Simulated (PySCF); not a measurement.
# A base run of AtO and its variants

A base run and a few variants of its settings.

Computed with PySCF 2.14.0. Level: method and basis as typed in the scripts.

1 further run of the same task is left out (it didn't finish).

## Step 1: Starting geometry

AtO: 2 atoms, charge 0, spin multiplicity 2.

Bond lengths: At1–O2 1.924 Å.

## Step 2: The run that the others are compared with

The input, input.py:

```python
from pyscf import gto, dft

mol = gto.M(
    atom='At 0 0 0; O 0 0 1.924',
    basis='jorge-dzp-dkh',
    charge=0,
    spin=1,
    verbose=4,
)
mf = dft.UKS(mol, xc='m062x')
mf = mf.sfx2c1e()
mf.kernel()
mf.dip_moment()
print('orbital energies (hartree):', [e[max(0, n-3):n+3].round(4) for e, n in zip(mf.mo_energy, mol.nelec)])
```

The run is started by

```bash
$ OMP_NUM_THREADS=1 python input.py
```

The log of this run is left out.

It gives: E(SCF) = -22939.848258 Eh, ⟨S²⟩ = 0.759, μ = 2.79 D.

The bond length is a typed value, not an optimised one.

## Step 3: CASCI (ROHF)

Edit 1 changes step after the SCF: none → casci; SCF type: UKS → ROHF; functional: m062x → none (Hartree–Fock); active space: none → 9 electrons in 8 orbitals.

The input, input.py:

```python
from pyscf import gto, scf, mcscf

mol = gto.M(
    atom='At 0 0 0; O 0 0 1.924',
    basis='jorge-dzp-dkh',
    charge=0,
    spin=1,
    verbose=4,
)
mf = scf.ROHF(mol)
mf = mf.sfx2c1e()
mf.kernel()
mc = mcscf.CASCI(mf, 8, 9)
mc.kernel()
mc.analyze()
mf.dip_moment()
print('orbital energies (hartree):', mf.mo_energy[..., max(0, mol.nelec[1]-3):mol.nelec[0]+3].round(4))
```

The run is started by

```bash
$ OMP_NUM_THREADS=1 python input.py
```

Output:

```text
[lines on the frontier levels of each cycle are left out]
PySCF version 2.14.0

[INPUT] verbose = 4
[INPUT] num. atoms = 2
[INPUT] num. electrons = 93
[INPUT] charge = 0
[INPUT] spin (= nelec alpha-beta = 2S) = 1
[INPUT] symmetry False subgroup None
[INPUT] Mole.unit = angstrom
[INPUT] Symbol           X                Y                Z      unit          X                Y                Z       unit  Magmom
[INPUT]  1 At     0.000000000000   0.000000000000   0.000000000000 AA    0.000000000000   0.000000000000   0.000000000000 Bohr   0.0
[INPUT]  2 O      0.000000000000   0.000000000000   1.924000000000 AA    0.000000000000   0.000000000000   3.635833063663 Bohr   0.0

nuclear repulsion = 187.027288682744
number of shells = 28
number of NR pGTOs = 175
number of NR cGTOs = 78
basis = jorge-dzp-dkh
ecp = {}

******** <class 'pyscf.x2c.sfx2c1e.sfX2C1eROHF'> ********
method = sfX2C1eROHF
initial guess = minao
damping factor = 0
level_shift factor = 0
DIIS = <class 'pyscf.scf.diis.CDIIS'>
diis_start_cycle = 1
diis_space = 8
diis_damp = 0
SCF conv_tol = 1e-09
SCF conv_tol_grad = None
SCF max_cycles = 50
direct_scf = True
direct_scf_tol = 1e-13
num. doubly occ = 46  num. singly occ = 1

******** <class 'pyscf.x2c.sfx2c1e.SpinFreeX2CHelper'> ********
approx = 1e
xuncontract = 1
Set gradient conv threshold to 3.16228e-05
init E= -22926.2013710663
cycle= 1 E= -22931.2935370944  delta_E= -5.09  |g|= 0.577  |ddm|= 1.69
cycle= 2 E= -22931.285150992  delta_E= 0.00839  |g|= 0.642  |ddm|= 0.825
cycle= 3 E= -22931.3713002491  delta_E= -0.0861  |g|= 0.0782  |ddm|= 0.475
cycle= 4 E= -22931.3814359974  delta_E= -0.0101  |g|= 0.108  |ddm|= 0.195
cycle= 5 E= -22931.3905632537  delta_E= -0.00913  |g|= 0.0979  |ddm|= 0.162
cycle= 6 E= -22931.3977779532  delta_E= -0.00721  |g|= 0.0696  |ddm|= 0.146
cycle= 7 E= -22931.4026686195  delta_E= -0.00489  |g|= 0.0091  |ddm|= 0.189
cycle= 8 E= -22931.4026677864  delta_E= 8.33e-07  |g|= 0.0073  |ddm|= 0.059
cycle= 9 E= -22931.4020596893  delta_E= 0.000608  |g|= 0.0153  |ddm|= 0.106
cycle= 10 E= -22931.4027125605  delta_E= -0.000653  |g|= 0.00515  |ddm|= 0.0522
cycle= 11 E= -22931.40278645  delta_E= -7.39e-05  |g|= 0.000295  |ddm|= 0.0232
cycle= 12 E= -22931.4027865524  delta_E= -1.02e-07  |g|= 0.000107  |ddm|= 0.00134
cycle= 13 E= -22931.4027865785  delta_E= -2.6e-08  |g|= 2.1e-05  |ddm|= 0.000548
cycle= 14 E= -22931.4027865795  delta_E= -1.04e-09  |g|= 1.08e-06  |ddm|= 9.45e-05
cycle= 15 E= -22931.4027865795  delta_E= -2.18e-11  |g|= 2.31e-07  |ddm|= 3.69e-06
Extra cycle  E= -22931.4027865795  delta_E=    0  |g|= 9.42e-08  |ddm|= 5.68e-07
converged SCF energy = -22931.4027865795

******** <class 'pyscf.mcscf.casci.CASCI'> ********
CAS (5e+4e, 8o), ncore = 42, nvir = 28
natorb = False
canonicalization = True
sorting_mo_energy = False
******** <class 'pyscf.fci.direct_spin1.FCISolver'> ********
max. cycles = 200
conv_tol = 1e-08
davidson only = False
linear dependence = 1e-12
level shift = 0.001
max iter space = 12
nroots = 1
pspace_size = 400
spin = None
Density matrix diagonal elements [1.99940089 1.95650827 1.96057098 1.99654894 1.0342004  0.04798856
 0.00211166 0.00267029]
CASCI converged
CASCI E = -22931.4247164372  E(CI) = -17.4339117727031  S^2 = 0.7500000
Natural occ [1.99943622e+00 1.99651361e+00 1.97561275e+00 1.96076261e+00
 1.01918185e+00 4.39091683e-02 2.64707322e-03 1.93671864e-03]
Natural orbital (expansion on meta-Lowdin AOs) in CAS space
               #1        #2        #3        #4        #5
0 At 1s         -0.00000   0.00000  -0.00000  -0.00002  -0.00000
0 At 2s         -0.00000  -0.00000   0.00000  -0.00001  -0.00000
0 At 3s         -0.00000  -0.00000  -0.00000  -0.00033  -0.00000
0 At 4s         -0.00000   0.00000  -0.00000  -0.00007   0.00000
0 At 5s          0.00000   0.00000   0.00000   0.00256   0.00000
0 At 6s          0.00000  -0.00000   0.00000   0.25250   0.00000
0 At 7s         -0.00000  -0.00000  -0.00000  -0.04487  -0.00000
0 At 8s          0.00000   0.00000   0.00000   0.03305   0.00000
0 At 2px        -0.00000  -0.00000  -0.00001   0.00000   0.00000
0 At 2py        -0.00000  -0.00001   0.00000  -0.00000  -0.00000
0 At 2pz         0.00000   0.00000   0.00000   0.00000  -0.00000
0 At 3px         0.00000   0.00002   0.00022   0.00000  -0.00010
0 At 3py         0.00004   0.00024  -0.00002  -0.00000   0.00001
0 At 3pz        -0.00000   0.00000  -0.00000  -0.00033  -0.00000
0 At 4px        -0.00002  -0.00012  -0.00110  -0.00000   0.00049
0 At 4py        -0.00020  -0.00120   0.00011   0.00000  -0.00005
0 At 4pz         0.00000  -0.00000   0.00000   0.00247   0.00000
0 At 5px        -0.00020  -0.00084  -0.00786  -0.00000   0.00300
0 At 5py        -0.00195  -0.00840   0.00079   0.00000  -0.00030
0 At 5pz         0.00000   0.00000   0.00000   0.00664  -0.00000
0 At 6px        -0.02243  -0.09740  -0.92802   0.00000   0.35689
0 At 6py        -0.22304  -0.96830   0.09334  -0.00000  -0.03590
0 At 6pz         0.00000   0.00000   0.00000   0.55366  -0.00000
0 At 7px         0.00240   0.00303   0.03539   0.00000   0.00013
0 At 7py         0.02387   0.03016  -0.00356  -0.00000  -0.00001
0 At 7pz        -0.00000   0.00000  -0.00000  -0.08796  -0.00000
0 At 8px        -0.00025  -0.00097  -0.00926   0.00000   0.00337
0 At 8py        -0.00253  -0.00967   0.00093   0.00000  -0.00034
0 At 8pz         0.00000  -0.00000   0.00000   0.00906   0.00000
0 At 3dxy       -0.00000   0.00000   0.00000   0.00000   0.00000
0 At 3dyz        0.00024  -0.00008  -0.00001   0.00000  -0.00002
0 At 3dz^2      -0.00000   0.00000  -0.00000  -0.00033  -0.00000
0 At 3dxz        0.00002  -0.00001   0.00007  -0.00000   0.00022
0 At 3dx2-y2     0.00000   0.00000   0.00000  -0.00000  -0.00000
0 At 4dxy        0.00000   0.00000  -0.00000  -0.00000   0.00000
0 At 4dyz        0.00024  -0.00012  -0.00000  -0.00000  -0.00003
0 At 4dz^2      -0.00000   0.00000  -0.00000  -0.00020  -0.00000
0 At 4dxz        0.00002  -0.00001   0.00003  -0.00000   0.00027
0 At 4dx2-y2    -0.00000  -0.00000  -0.00000   0.00000  -0.00000
0 At 5dxy       -0.00000  -0.00000  -0.00000  -0.00003  -0.00000
0 At 5dyz       -0.02095   0.00356   0.00078  -0.00000   0.00159
0 At 5dz^2       0.00000  -0.00000   0.00000   0.03019   0.00000
0 At 5dxz       -0.00211   0.00036  -0.00779  -0.00000  -0.01583
0 At 5dx2-y2    -0.00000  -0.00000   0.00000   0.00014  -0.00000
0 At 6dxy        0.00000   0.00000   0.00000   0.00003  -0.00000
0 At 6dyz        0.01232  -0.00563  -0.00047   0.00000  -0.00091
0 At 6dz^2      -0.00000   0.00000  -0.00000  -0.02330  -0.00000
0 At 6dxz        0.00124  -0.00057   0.00467   0.00000   0.00908
0 At 6dx2-y2     0.00000   0.00000  -0.00000  -0.00016   0.00000
0 At 4f-3        0.00000   0.00000  -0.00000  -0.00000   0.00000
[... 195 lines left out ...]
pop of  0 At 4s           1.99989
pop of  0 At 5s           1.99965
pop of  0 At 6s           1.91238
pop of  0 At 7s           0.00587
pop of  0 At 8s           0.00378
pop of  0 At 2px          2.00000
pop of  0 At 2py          2.00000
pop of  0 At 2pz          2.00000
pop of  0 At 3px          1.99998
pop of  0 At 3py          1.99998
pop of  0 At 3pz          1.99998
pop of  0 At 4px          1.99997
pop of  0 At 4py          1.99997
pop of  0 At 4pz          1.99997
pop of  0 At 5px          1.99974
pop of  0 At 5py          1.99975
pop of  0 At 5pz          1.99975
pop of  0 At 6px          1.85135
pop of  0 At 6py          1.99008
pop of  0 At 6pz          0.78239
pop of  0 At 7px          0.00519
pop of  0 At 7py          0.00309
pop of  0 At 7pz          0.01992
pop of  0 At 8px          0.00044
pop of  0 At 8py          0.00046
pop of  0 At 8pz          0.00043
pop of  0 At 3dxy         2.00000
pop of  0 At 3dyz         2.00000
pop of  0 At 3dz^2        2.00000
pop of  0 At 3dxz         2.00000
pop of  0 At 3dx2-y2      2.00000
pop of  0 At 4dxy         1.99983
pop of  0 At 4dyz         1.99983
pop of  0 At 4dz^2        1.99978
pop of  0 At 4dxz         1.99983
pop of  0 At 4dx2-y2      1.99983
pop of  0 At 5dxy         1.99974
pop of  0 At 5dyz         1.99947
pop of  0 At 5dz^2        1.99634
pop of  0 At 5dxz         1.99915
pop of  0 At 5dx2-y2      1.99974
pop of  0 At 6dxy         0.00041
pop of  0 At 6dyz         0.00080
pop of  0 At 6dz^2        0.00198
pop of  0 At 6dxz         0.00058
pop of  0 At 6dx2-y2      0.00041
pop of  0 At 4f-3         1.99975
pop of  0 At 4f-2         1.99976
pop of  0 At 4f-1         1.99976
pop of  0 At 4f+0         1.99977
pop of  0 At 4f+1         1.99976
pop of  0 At 4f+2         1.99976
pop of  0 At 4f+3         1.99975
pop of  0 At 5f-3         0.00025
pop of  0 At 5f-2         0.00026
pop of  0 At 5f-1         0.00071
pop of  0 At 5f+0         0.00151
pop of  0 At 5f+1         0.00049
pop of  0 At 5f+2         0.00026
pop of  0 At 5f+3         0.00025
pop of  1 O 1s            2.00000
pop of  1 O 2s            1.90999
pop of  1 O 3s            0.00115
pop of  1 O 4s            0.00011
pop of  1 O 2px           1.14987
pop of  1 O 2py           1.98657
pop of  1 O 2pz           1.36671
pop of  1 O 3px           0.00043
pop of  1 O 3py           0.00462
pop of  1 O 3pz           0.00248
pop of  1 O 3dxy          0.00000
pop of  1 O 3dyz          0.00087
pop of  1 O 3dz^2         0.00284
pop of  1 O 3dxz          0.00067
pop of  1 O 3dx2-y2       0.00000
 ** Mulliken atomic charges  **
charge of    0At =      0.42632
charge of    1O =     -0.42632
Mulliken spin population analysis on meta-Lowdin AOs:
 ** Mulliken pop on meta-lowdin orthogonal AOs  **
 ** Mulliken pop  **
pop of  0 At 1s           0.00000
pop of  0 At 2s          -0.00000
pop of  0 At 3s           0.00000
pop of  0 At 4s           0.00000
pop of  0 At 5s          -0.00000
pop of  0 At 6s           0.00328
pop of  0 At 7s          -0.00011
pop of  0 At 8s          -0.00007
pop of  0 At 2px          0.00000
pop of  0 At 2py          0.00000
pop of  0 At 2pz         -0.00000
pop of  0 At 3px          0.00000
pop of  0 At 3py          0.00000
pop of  0 At 3pz          0.00000
pop of  0 At 4px          0.00000
pop of  0 At 4py          0.00000
pop of  0 At 4pz          0.00000
pop of  0 At 5px          0.00001
pop of  0 At 5py          0.00000
pop of  0 At 5pz         -0.00000
pop of  0 At 6px          0.14005
pop of  0 At 6py          0.00141
pop of  0 At 6pz         -0.02649
pop of  0 At 7px          0.00108
pop of  0 At 7py          0.00001
pop of  0 At 7pz          0.00151
pop of  0 At 8px          0.00002
pop of  0 At 8py          0.00000
pop of  0 At 8pz          0.00000
pop of  0 At 3dxy        -0.00000
pop of  0 At 3dyz         0.00000
pop of  0 At 3dz^2        0.00000
pop of  0 At 3dxz         0.00000
pop of  0 At 3dx2-y2     -0.00000
pop of  0 At 4dxy        -0.00000
pop of  0 At 4dyz         0.00000
pop of  0 At 4dz^2        0.00000
pop of  0 At 4dxz         0.00000
pop of  0 At 4dx2-y2     -0.00000
pop of  0 At 5dxy        -0.00000
pop of  0 At 5dyz         0.00000
pop of  0 At 5dz^2        0.00008
pop of  0 At 5dxz         0.00025
pop of  0 At 5dx2-y2     -0.00000
pop of  0 At 6dxy        -0.00000
pop of  0 At 6dyz         0.00000
pop of  0 At 6dz^2        0.00008
pop of  0 At 6dxz         0.00008
pop of  0 At 6dx2-y2     -0.00000
pop of  0 At 4f-3         0.00000
pop of  0 At 4f-2        -0.00000
pop of  0 At 4f-1         0.00000
pop of  0 At 4f+0         0.00000
pop of  0 At 4f+1         0.00000
pop of  0 At 4f+2        -0.00000
pop of  0 At 4f+3         0.00000
pop of  0 At 5f-3         0.00000
pop of  0 At 5f-2        -0.00000
pop of  0 At 5f-1         0.00000
pop of  0 At 5f+0         0.00005
pop of  0 At 5f+1         0.00013
pop of  0 At 5f+2        -0.00000
pop of  0 At 5f+3         0.00000
pop of  1 O 1s            0.00000
pop of  1 O 2s           -0.00233
pop of  1 O 3s           -0.00006
pop of  1 O 4s           -0.00000
pop of  1 O 2px           0.84609
pop of  1 O 2py           0.00857
pop of  1 O 2pz           0.02581
pop of  1 O 3px           0.00002
pop of  1 O 3py           0.00000
pop of  1 O 3pz           0.00024
pop of  1 O 3dxy          0.00000
pop of  1 O 3dyz          0.00000
pop of  1 O 3dz^2         0.00004
pop of  1 O 3dxz          0.00024
pop of  1 O 3dx2-y2       0.00000
 ** Mulliken atomic charges  **
charge of    0At =     84.87862
charge of    1O =      7.12138
spop of 0 At 1s         0.00000
spop of 0 At 2s        -0.00000
spop of 0 At 3s         0.00000
spop of 0 At 4s         0.00000
spop of 0 At 5s        -0.00000
spop of 0 At 6s         0.00328
spop of 0 At 7s        -0.00011
spop of 0 At 8s        -0.00007
spop of 0 At 2px        0.00000
spop of 0 At 2py        0.00000
spop of 0 At 2pz       -0.00000
spop of 0 At 3px        0.00000
spop of 0 At 3py        0.00000
spop of 0 At 3pz        0.00000
spop of 0 At 4px        0.00000
spop of 0 At 4py        0.00000
spop of 0 At 4pz        0.00000
spop of 0 At 5px        0.00001
spop of 0 At 5py        0.00000
spop of 0 At 5pz       -0.00000
spop of 0 At 6px        0.14005
spop of 0 At 6py        0.00141
spop of 0 At 6pz       -0.02649
spop of 0 At 7px        0.00108
spop of 0 At 7py        0.00001
spop of 0 At 7pz        0.00151
spop of 0 At 8px        0.00002
spop of 0 At 8py        0.00000
spop of 0 At 8pz        0.00000
spop of 0 At 3dxy      -0.00000
spop of 0 At 3dyz       0.00000
spop of 0 At 3dz^2      0.00000
spop of 0 At 3dxz       0.00000
spop of 0 At 3dx2-y2   -0.00000
spop of 0 At 4dxy      -0.00000
spop of 0 At 4dyz       0.00000
spop of 0 At 4dz^2      0.00000
spop of 0 At 4dxz       0.00000
spop of 0 At 4dx2-y2   -0.00000
spop of 0 At 5dxy      -0.00000
spop of 0 At 5dyz       0.00000
spop of 0 At 5dz^2      0.00008
spop of 0 At 5dxz       0.00025
spop of 0 At 5dx2-y2   -0.00000
spop of 0 At 6dxy      -0.00000
spop of 0 At 6dyz       0.00000
spop of 0 At 6dz^2      0.00008
spop of 0 At 6dxz       0.00008
spop of 0 At 6dx2-y2   -0.00000
spop of 0 At 4f-3       0.00000
spop of 0 At 4f-2      -0.00000
spop of 0 At 4f-1       0.00000
spop of 0 At 4f+0       0.00000
spop of 0 At 4f+1       0.00000
spop of 0 At 4f+2      -0.00000
spop of 0 At 4f+3       0.00000
spop of 0 At 5f-3       0.00000
spop of 0 At 5f-2      -0.00000
spop of 0 At 5f-1       0.00000
spop of 0 At 5f+0       0.00005
spop of 0 At 5f+1       0.00013
spop of 0 At 5f+2      -0.00000
spop of 0 At 5f+3       0.00000
spop of 1 O 1s          0.00000
spop of 1 O 2s         -0.00233
spop of 1 O 3s         -0.00006
spop of 1 O 4s         -0.00000
spop of 1 O 2px         0.84609
spop of 1 O 2py         0.00857
spop of 1 O 2pz         0.02581
spop of 1 O 3px         0.00002
spop of 1 O 3py         0.00000
spop of 1 O 3pz         0.00024
spop of 1 O 3dxy        0.00000
spop of 1 O 3dyz        0.00000
spop of 1 O 3dz^2       0.00004
spop of 1 O 3dxz        0.00024
spop of 1 O 3dx2-y2     0.00000
Mulliken atomic spins:
spin of  0At =      0.12138
spin of  1O =      0.87862
Dipole moment(X, Y, Z, Debye): -0.00000,  0.00000, -2.35798
orbital energies (hartree): [-0.5437 -0.4197 -0.3644 -0.2384  0.0609  0.3797  0.4347]
```

Run time: 2.7 s. Hardware: 1 thread of Intel Xeon Platinum 8559C, shared host.

Result: E(SCF) = -22931.402787 Eh, 15 cycles, E(CAS) − E(SCF) = -0.02193 Eh, μ = 2.36 D (of the SCF density).

Natural occupations of the active orbitals: 2.00, 2.00, 1.98, 1.96, 1.02, 0.04, 0.00, 0.00. All lie within 0.1 of a whole number.

## Step 4: DIIS space 12

Edit 2 changes DIIS space: default → 12.

Changes to input.py since step 2:

```diff
@@ -11,2 +11,3 @@
 mf = mf.sfx2c1e()
+mf.diis_space = 12
 mf.kernel()
```

The run is started by

```bash
$ OMP_NUM_THREADS=1 python input.py
```

Output:

```text
[... 20 set-up lines left out, the same as in an earlier log ...]
******** <class 'pyscf.x2c.sfx2c1e.sfX2C1eUKS'> ********
method = sfX2C1eUKS
[... 5 set-up lines left out, the same as in an earlier log ...]
diis_space = 12
[... 6 set-up lines left out, the same as in an earlier log ...]
number electrons alpha = 47  beta = 46
XC library pyscf.dft.libxc version 7.0.0
    S. Lehtola, C. Steigemann, M. J.T. Oliveira, and M. A.L. Marques.,  SoftwareX 7, 1–5 (2018)
XC functionals = m062x
    Y. Zhao and D. G. Truhlar.,  Theor. Chem. Acc. 120, 215 (2008)
    Y. Zhao and D. G. Truhlar.,  Theor. Chem. Acc. 120, 215 (2008)
radial grids:
    Treutler-Ahlrichs [JCP 102, 346 (1995); DOI:10.1063/1.469408] (M4) radial grids
[... 1 set-up line left out, the same as in an earlier log ...]
becke partition: Becke, JCP 88, 2547 (1988); DOI:10.1063/1.454033
pruning grids: <function nwchem_prune>
grids dens level: 3
symmetrized grids: False
atomic radii adjust function: <function treutler_atomic_radii_adjust>
small_rho_cutoff = 0
[... 5 set-up lines left out, the same as in an earlier log ...]
tot grids = 38096
init E= -22934.9531595736
[... the frontier-level lines of each cycle are left out ...]

cycle= 1 E= -22939.7538285223  delta_E= -4.8  |g|= 0.574  |ddm|=  1.9
cycle= 2 E= -22939.5970448317  delta_E= 0.157  |g|= 0.745  |ddm|= 1.14
cycle= 3 E= -22939.8297904252  delta_E= -0.233  |g|= 0.18  |ddm|= 0.904
cycle= 4 E= -22939.8444860904  delta_E= -0.0147  |g|= 0.0354  |ddm|= 0.215
cycle= 5 E= -22939.8458200927  delta_E= -0.00133  |g|= 0.0245  |ddm|= 0.0741
cycle= 6 E= -22939.847034696  delta_E= -0.00121  |g|= 0.0159  |ddm|= 0.0792
cycle= 7 E= -22939.8480234703  delta_E= -0.000989  |g|= 0.00618  |ddm|= 0.105
cycle= 8 E= -22939.8482522623  delta_E= -0.000229  |g|= 0.00272  |ddm|= 0.0666
cycle= 9 E= -22939.8482593883  delta_E= -7.13e-06  |g|= 0.00159  |ddm|= 0.00803
cycle= 10 E= -22939.8482628677  delta_E= -3.48e-06  |g|= 0.000193  |ddm|= 0.00886
[... 8 lines of further cycles left out ...]
cycle= 19 E= -22939.848255552  delta_E= 5.28e-06  |g|= 0.00182  |ddm|= 0.124
cycle= 20 E= -22939.8482571672  delta_E= -1.62e-06  |g|= 0.00107  |ddm|= 0.0364
cycle= 21 E= -22939.8482556942  delta_E= 1.47e-06  |g|= 0.00179  |ddm|= 0.0376
cycle= 22 E= -22939.8482555566  delta_E= 1.38e-07  |g|= 0.0019  |ddm|= 0.00871
cycle= 23 E= -22939.8482581649  delta_E= -2.61e-06  |g|= 0.000403  |ddm|= 0.0598
cycle= 24 E= -22939.8482581489  delta_E= 1.6e-08  |g|= 0.000228  |ddm|= 0.0175
cycle= 25 E= -22939.8482582039  delta_E= -5.51e-08  |g|= 9.07e-05  |ddm|= 0.00636
cycle= 26 E= -22939.8482581879  delta_E= 1.6e-08  |g|= 0.000119  |ddm|= 0.0119
cycle= 27 E= -22939.8482581934  delta_E= -5.47e-09  |g|= 3.74e-05  |ddm|= 0.00273
cycle= 28 E= -22939.8482581935  delta_E= -1.38e-10  |g|= 2.82e-06  |ddm|= 0.00194
Extra cycle  E= -22939.8482581935  delta_E= -1.46e-11  |g|= 3.44e-06  |ddm|= 7.03e-06
converged SCF energy = -22939.8482581935  <S^2> = 0.75856434  2S+1 = 2.0085461
Dipole moment(X, Y, Z, Debye): -0.00000,  0.00000, -2.79427
orbital energies (hartree): [array([-0.457 , -0.336 , -0.3168, -0.0316,  0.2625,  0.3269]), array([-0.4323, -0.3734, -0.3056, -0.1049, -0.0193,  0.266 ])]
```

Wall time 15 s (1 thread of Intel Xeon Platinum 8559C, shared host).

Result: E(SCF) = -22939.848258 Eh (no change), 28 cycles, ⟨S²⟩ = 0.759, μ = 2.79 D.

## Step 5: Side by side

```
          run  E(SCF) (hartree)  from base (eV)  cycles  gap, α spin (eV)  SCF dipole (D)                after the SCF
         base     -22939.848258               0      31              7.76            2.79                          n/a
 CASCI (ROHF)     -22931.402787  not comparable      15               n/a            2.36  CASCI correlation -0.597 eV
DIIS space 12     -22939.848258          0.0000      28              7.76            2.79                          n/a
```

Distance from each run's final energy (log10 hartree) by cycle:

```
          run  cycle 1  cycle 2  cycle 3  cycle 5  cycle 8  cycle 12
         base     -1.0     -0.6     -1.7     -2.6     -5.2      -5.3
 CASCI (ROHF)     -1.0     -0.9     -1.5     -1.9     -3.9      -7.6
DIIS space 12     -1.0     -0.6     -1.7     -2.6     -5.2      -5.3
```

**Reading.** The SCF energy stays the same, to the digits that matter, with DIIS space 12. The base needs 31 cycles and the run with DIIS space 12 needs 28.
